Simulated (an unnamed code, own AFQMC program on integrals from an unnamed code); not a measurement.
**The palladium atom (singlet): AFQMC on the coupled-cluster ladder, def2-SVP**

How near does AFQMC come to the top of the ladder for the palladium atom (singlet)?

The runs use the unnamed code, Gaussian basis, and an in-house AFQMC program on its integrals; all values are calculated; def2-SVP, frozen cores.

To be run: CCSD(T) on RHF; CCSDT(Q) on RHF; CCSDTQ on RHF; PBE (unrestricted); r2SCAN (unrestricted); PBE0 (unrestricted); B3LYP (unrestricted); wB97M-V (unrestricted); B2PLYP (unrestricted); Phaseless AFQMC, CISD trial on RHF; Phaseless AFQMC, single-determinant trial on RHF; Free-projection AFQMC, CISD trial on RHF; UHF.

## Step 1: The atom

A free atom, in its lowest state of this spin that the program finds. No spin-orbit coupling is included. Elements past krypton take def2 core potentials.

1 atom, charge 0, spin multiplicity 1.

## Step 2: CCSD(T) on RHF

Contents of in.yaml:

```yaml
crystal:
  periodic: [false, false, false]
  atoms:
    - {symbol: Pd, position_ang: [0.000000, 0.000000, 0.000000]}
basis:
  gaussian: {orbitals: def2-SVP}
magnetization: {spin_polarized: false}
correlation: {method: ccsd_t, electrons: outside_noble_gas, hamiltonian_folder: ham}
```

Launch:

```
dft run in.yaml --threads 1 --pin off --events-out ev --progress --plain --max-ram 16896MiB --backend cuda --devices 0, --max-vram 18GiB
```

Standard output:

```text
Functional definition: HF
  name "HF"
  cite "Fock, Z. Phys. 61, 126 (1930) doi:10.1007/BF01340294"
  parent pbe
  exchange = exact_x
  correlation = 0
226 factors; integrals over basis functions are off by at most 7.3e-5 eV
mean field evaluation 1: about -3451.3620 eV, gradient 4.3e1 eV
mean field evaluation 2: about -3451.3620 eV, gradient 4.3e1 eV
mean field evaluation 4: about -3455.8507 eV, gradient 6.5e-1 eV
mean field evaluation 8: about -3455.8556 eV, gradient 5.8e-5 eV
mean field evaluation 16: about -3455.8556 eV, gradient 1.7e-1 eV
mean field evaluation 32: about -3450.9290 eV, gradient 1.3e-3 eV
mean field evaluation 64: about -3450.9282 eV, gradient 5.3e-1 eV
mean field -3455.85560992 eV, -127.0003512016 hartree, gradient 1.2e-6 eV, S^2 0.000000; 0 other end points of the search recorded, 0 dependent functions left out
4 core orbitals not correlated: weight in the atoms' cores, before any rotation towards them, 1.000 or more for the frozen orbitals, at most 0.000 for the correlated occupied ones
reference -3455.85560992 eV, -127.0003512016 hartree; 5, 5 occupied and 22, 22 virtual orbitals, 226 factors
second order -6.06866335 eV of doubles, -0.00000000 eV of singles
cycle   1  -5.68579235 eV  change    3.8e-1 eV  update   5.3e-2
cycle   2  -5.75866020 eV  change   -7.3e-2 eV  update   1.7e-2
cycle   3  -5.77573738 eV  change   -1.7e-2 eV  update   3.7e-3
cycle   4  -5.77283783 eV  change    2.9e-3 eV  update   7.1e-4
cycle   5  -5.77289454 eV  change   -5.7e-5 eV  update   2.7e-4
cycle   6  -5.77305851 eV  change   -1.6e-4 eV  update   7.4e-5
cycle   7  -5.77304075 eV  change    1.8e-5 eV  update   1.3e-5
cycle   8  -5.77304537 eV  change   -4.6e-6 eV  update   2.0e-6
perturbative correction -0.23102207 eV, -0.0084899045 hartree
Total energy: -3461.85967737 eV, -127.2209966105 hartree
```

Wall time 1.9 s (1 × NVIDIA H100 80GB HBM3 with 1 thread of AMD EPYC 7R13 (Zen 3), shared host); peak host memory 1.5 GiB.

From the report: correlation -6.0041 eV; T1 0.006; largest double amplitude 0.03.

This run also writes the integrals to the folder ham.

## Step 3: CCSDT(Q) on RHF

in.yaml: that of step 2 with these lines changed.

```diff
@@ -7,2 +7,2 @@
 magnetization: {spin_polarized: false}
-correlation: {method: ccsd_t, electrons: outside_noble_gas, hamiltonian_folder: ham}
+correlation: {method: ccsdt_q, electrons: outside_noble_gas}
```

The command is unchanged.

Standard output, cut to the lines that bear on the results:

```text
Functional definition: HF
  name "HF"
  cite "Fock, Z. Phys. 61, 126 (1930) doi:10.1007/BF01340294"
  parent pbe
[...]
301 factors; integrals over basis functions are off by at most 4.0e-8 eV
[...]
mean field -3455.85560499 eV, -127.0003510201 hartree, gradient 1.2e-6 eV, S^2 0.000000; 0 other end points of the search recorded, 0 dependent functions left out
4 core orbitals not correlated: weight in the atoms' cores, before any rotation towards them, 1.000 or more for the frozen orbitals, at most 0.000 for the correlated occupied ones
reference -3455.85560499 eV, -127.0003510201 hartree; 5, 5 occupied and 22, 22 virtual orbitals, 301 factors
second order -6.06869112 eV of doubles, -0.00000000 eV of singles
cycle   1  -5.68581206 eV  change    3.8e-1 eV  update   7.3e-2
[...]
cycle  14  -5.98880127 eV  change   -2.2e-7 eV  update   4.1e-7
perturbative correction 0.01149868 eV, 0.0004225687 hartree
Total energy: -3461.83290758 eV, -127.2200128388 hartree
```

Wall time 1.9 s (1 × NVIDIA H100 80GB HBM3 with 1 thread of AMD EPYC 7R13 (Zen 3), shared host); peak host memory 1.5 GiB.

From the report: correlation -5.9773 eV; T1 0.005; largest double amplitude 0.03.

## Step 4: CCSDTQ on RHF

in.yaml: that of step 3 with these lines changed.

```diff
@@ -7,2 +7,2 @@
 magnetization: {spin_polarized: false}
-correlation: {method: ccsdt_q, electrons: outside_noble_gas}
+correlation: {method: ccsdtq, electrons: outside_noble_gas}
```

The command is unchanged.

Standard output, cut to the lines that bear on the results:

```text
Functional definition: HF
  name "HF"
  cite "Fock, Z. Phys. 61, 126 (1930) doi:10.1007/BF01340294"
  parent pbe
[...]
301 factors; integrals over basis functions are off by at most 4.0e-8 eV
[...]
mean field -3455.85560499 eV, -127.0003510201 hartree, gradient 1.2e-6 eV, S^2 0.000000; 0 other end points of the search recorded, 0 dependent functions left out
4 core orbitals not correlated: weight in the atoms' cores, before any rotation towards them, 1.000 or more for the frozen orbitals, at most 0.000 for the correlated occupied ones
reference -3455.85560499 eV, -127.0003510201 hartree; 5, 5 occupied and 22, 22 virtual orbitals, 301 factors
second order -6.06869112 eV of doubles, -0.00000000 eV of singles
cycle   1  -5.68581206 eV  change    3.8e-1 eV  update   7.3e-2
[...]
cycle  18  -5.98760520 eV  change    3.5e-7 eV  update   6.7e-7
Total energy: -3461.84321019 eV, -127.2203914529 hartree
```

Wall time 4 s (1 × NVIDIA H100 80GB HBM3 with 1 thread of AMD EPYC 7R13 (Zen 3), shared host); peak host memory 1.5 GiB.

From the report: correlation -5.9876 eV; T1 0.005; largest double amplitude 0.03.

## Step 5: PBE (unrestricted)

Contents of in.yaml:

```yaml
crystal:
  periodic: [false, false, false]
  atoms:
    - {symbol: Pd, position_ang: [0.000000, 0.000000, 0.000000]}
basis:
  gaussian: {orbitals: def2-SVP}
magnetization: {spin_polarized: true, initial_magnetization: 0}
hamiltonian: {xc: {name: PBE}}
output: {orbitals: {seedname: orbitals}}
```

Launch:

```
dft run in.yaml --threads 1 --pin off --events-out ev --progress --plain --max-ram 5632MiB --backend cpu
```

Standard output, cut to the lines that bear on the results:

```text
Functional definition: PBE
  name "PBE"
  cite "Perdew, Burke & Ernzerhof, Phys. Rev. Lett. 77, 3865 (1996) doi:10.1103/PhysRevLett.77.3865"
  parent pbe
[...]
284 factors; their error is unknown
[...]
mean field -3478.91435122 eV, -127.8477443144 hartree, gradient 1.4e-6 eV, S^2 0.133905; 16 other end points of the search recorded, 0 dependent functions left out
reference -3478.91439368 eV, -127.8477458747 hartree; 9, 9 occupied and 22, 22 virtual orbitals, 284 factors
Total energy: -3478.91439368 eV, -127.8477458747 hartree
```

Run time: 13 s. Hardware: 1 thread of AMD EPYC 7R13 (Zen 3), shared host; peak memory 1.5 GiB.

From the report: ⟨S²⟩ of the determinant 0.134 (pure singlet: 0.00).

## Step 6: r2SCAN (unrestricted)

in.yaml: that of step 5 with these lines changed.

```diff
@@ -7,3 +7,2 @@
 magnetization: {spin_polarized: true, initial_magnetization: 0}
-hamiltonian: {xc: {name: PBE}}
-output: {orbitals: {seedname: orbitals}}
+hamiltonian: {xc: {name: r2SCAN}}
```

Same command.

Standard output, cut to the lines that bear on the results:

```text
Functional definition: r2SCAN
  name "r2SCAN"
  cite "Furness, Kaplan, Ning, Perdew & Sun, J. Phys. Chem. Lett. 11, 8208 (2020) doi:10.1021/acs.jpclett.0c02405"
  cite "Furness, Kaplan, Ning, Perdew & Sun, J. Phys. Chem. Lett. 11, 9248 (2020) doi:10.1021/acs.jpclett.0c03077"
  parent r2scan
[...]
284 factors; their error is unknown
[...]
mean field -3479.36833630 eV, -127.8644279583 hartree, gradient 9.1e-6 eV, S^2 0.214225; 17 other end points of the search recorded, 0 dependent functions left out
reference -3479.36835678 eV, -127.8644287111 hartree; 9, 9 occupied and 22, 22 virtual orbitals, 284 factors
Total energy: -3479.36835678 eV, -127.8644287111 hartree
```

Run time: 22 s. Hardware: 1 thread of AMD EPYC 7R13 (Zen 3), shared host; peak memory 1.5 GiB.

From the report: ⟨S²⟩ of the determinant 0.214 (pure singlet: 0.00).

## Step 7: PBE0 (unrestricted)

in.yaml: that of step 6 with these lines changed.

```diff
@@ -7,2 +7,3 @@
 magnetization: {spin_polarized: true, initial_magnetization: 0}
-hamiltonian: {xc: {name: r2SCAN}}
+hamiltonian: {xc: {name: PBE0}}
+output: {orbitals: {seedname: orbitals}}
```

Same command.

Standard output, cut to the lines that bear on the results:

```text
Functional definition: PBE0
  name "PBE0"
  cite "Adamo & Barone, J. Chem. Phys. 110, 6158 (1999) doi:10.1063/1.478522"
  cite "Perdew, Burke & Ernzerhof, Phys. Rev. Lett. 77, 3865 (1996) doi:10.1103/PhysRevLett.77.3865"
  parent pbe
[...]
226 factors; integrals over basis functions are off by at most 7.3e-5 eV
[...]
mean field -3478.29868690 eV, -127.8251190680 hartree, gradient 9.1e-7 eV, S^2 0.000000; 3 other end points of the search recorded, 0 dependent functions left out
reference -3478.29869915 eV, -127.8251195183 hartree; 9, 9 occupied and 22, 22 virtual orbitals, 226 factors
Total energy: -3478.29869915 eV, -127.8251195183 hartree
```

Wall time 1.1 s (1 thread of AMD EPYC 7R13 (Zen 3), shared host); peak memory 1.5 GiB.

From the report: ⟨S²⟩ of the determinant 0.000 (pure singlet: 0.00).

## Step 8: B3LYP (unrestricted)

in.yaml: that of step 7 with these lines changed.

```diff
@@ -7,3 +7,2 @@
 magnetization: {spin_polarized: true, initial_magnetization: 0}
-hamiltonian: {xc: {name: PBE0}}
-output: {orbitals: {seedname: orbitals}}
+hamiltonian: {xc: {name: B3LYP}}
```

The command is unchanged.

Standard output, cut to the lines that bear on the results:

```text
Functional definition: B3LYP
  name "B3LYP"
  cite "Stephens, Devlin, Chabalowski & Frisch, J. Phys. Chem. 98, 11623 (1994) doi:10.1021/j100096a001"
  cite "Becke, Phys. Rev. A 38, 3098 (1988) doi:10.1103/PhysRevA.38.3098"
  cite "Lee, Yang & Parr, Phys. Rev. B 37, 785 (1988) doi:10.1103/PhysRevB.37.785"
  cite "Vosko, Wilk & Nusair, Can. J. Phys. 58, 1200 (1980) doi:10.1139/p80-159"
[...]
226 factors; integrals over basis functions are off by at most 7.3e-5 eV
[...]
mean field -3479.88579581 eV, -127.8834442445 hartree, gradient 4.3e-6 eV, S^2 0.000000; 4 other end points of the search recorded, 0 dependent functions left out
reference -3479.88592603 eV, -127.8834490302 hartree; 9, 9 occupied and 22, 22 virtual orbitals, 226 factors
Total energy: -3479.88592603 eV, -127.8834490302 hartree
```

It took 1.5 s on 1 thread of AMD EPYC 7R13 (Zen 3), shared host; peak memory 1.5 GiB.

From the report: ⟨S²⟩ of the determinant 0.000 (pure singlet: 0.00).

## Step 9: wB97M-V (unrestricted)

in.yaml: that of step 8 with these lines changed.

```diff
@@ -7,2 +7,3 @@
 magnetization: {spin_polarized: true, initial_magnetization: 0}
-hamiltonian: {xc: {name: B3LYP}}
+hamiltonian: {xc: {name: wB97M-V}}
+output: {orbitals: {seedname: orbitals}}
```

Same command.

Standard output, cut to the lines that bear on the results:

```text
Functional definition: wB97M-V
  name "wB97M-V"
  cite "Mardirossian & Head-Gordon, J. Chem. Phys. 144, 214110 (2016) doi:10.1063/1.4952647"
  cite "Becke, J. Chem. Phys. 107, 8554 (1997) doi:10.1063/1.475007"
  cite "Vydrov & Van Voorhis, J. Chem. Phys. 133, 244103 (2010) doi:10.1063/1.3521275"
  # Of w^i u^j: cxij and so on, Table III.
[...]
  gx(w, u) = 1 - cx + cx01*u + cx10*w
  gss(w, u) = css00 + css04*u^4 + css10*w + css20*w^2 + css43*w^4*u^3
  gos(w, u) = cos00 + cos10*w + (cos20 + cos21*u)*w^2 + (cos60 + cos61*u)*w^6
[...]
      + integral(e_c_pw_mod_opposite_spin*gos(b97_w_opposite, b97_u_opposite)) + vv10(b, c)
226 factors; integrals over basis functions are off by at most 7.3e-5 eV
69 factors; integrals over basis functions are off by at most 2.4e-5 eV
[...]
mean field -3476.63666903 eV, -127.7640410379 hartree, gradient 5.7e-6 eV, S^2 0.000000; 4 other end points of the search recorded, 0 dependent functions left out
reference -3476.63668777 eV, -127.7640417265 hartree; 9, 9 occupied and 22, 22 virtual orbitals, 226 factors
Total energy: -3476.63668777 eV, -127.7640417265 hartree
```

Wall time 3.6 s (1 thread of AMD EPYC 7R13 (Zen 3), shared host); peak memory 1.5 GiB.

From the report: ⟨S²⟩ of the determinant 0.000 (pure singlet: 0.00).

(Continued in part 2 of 2.)
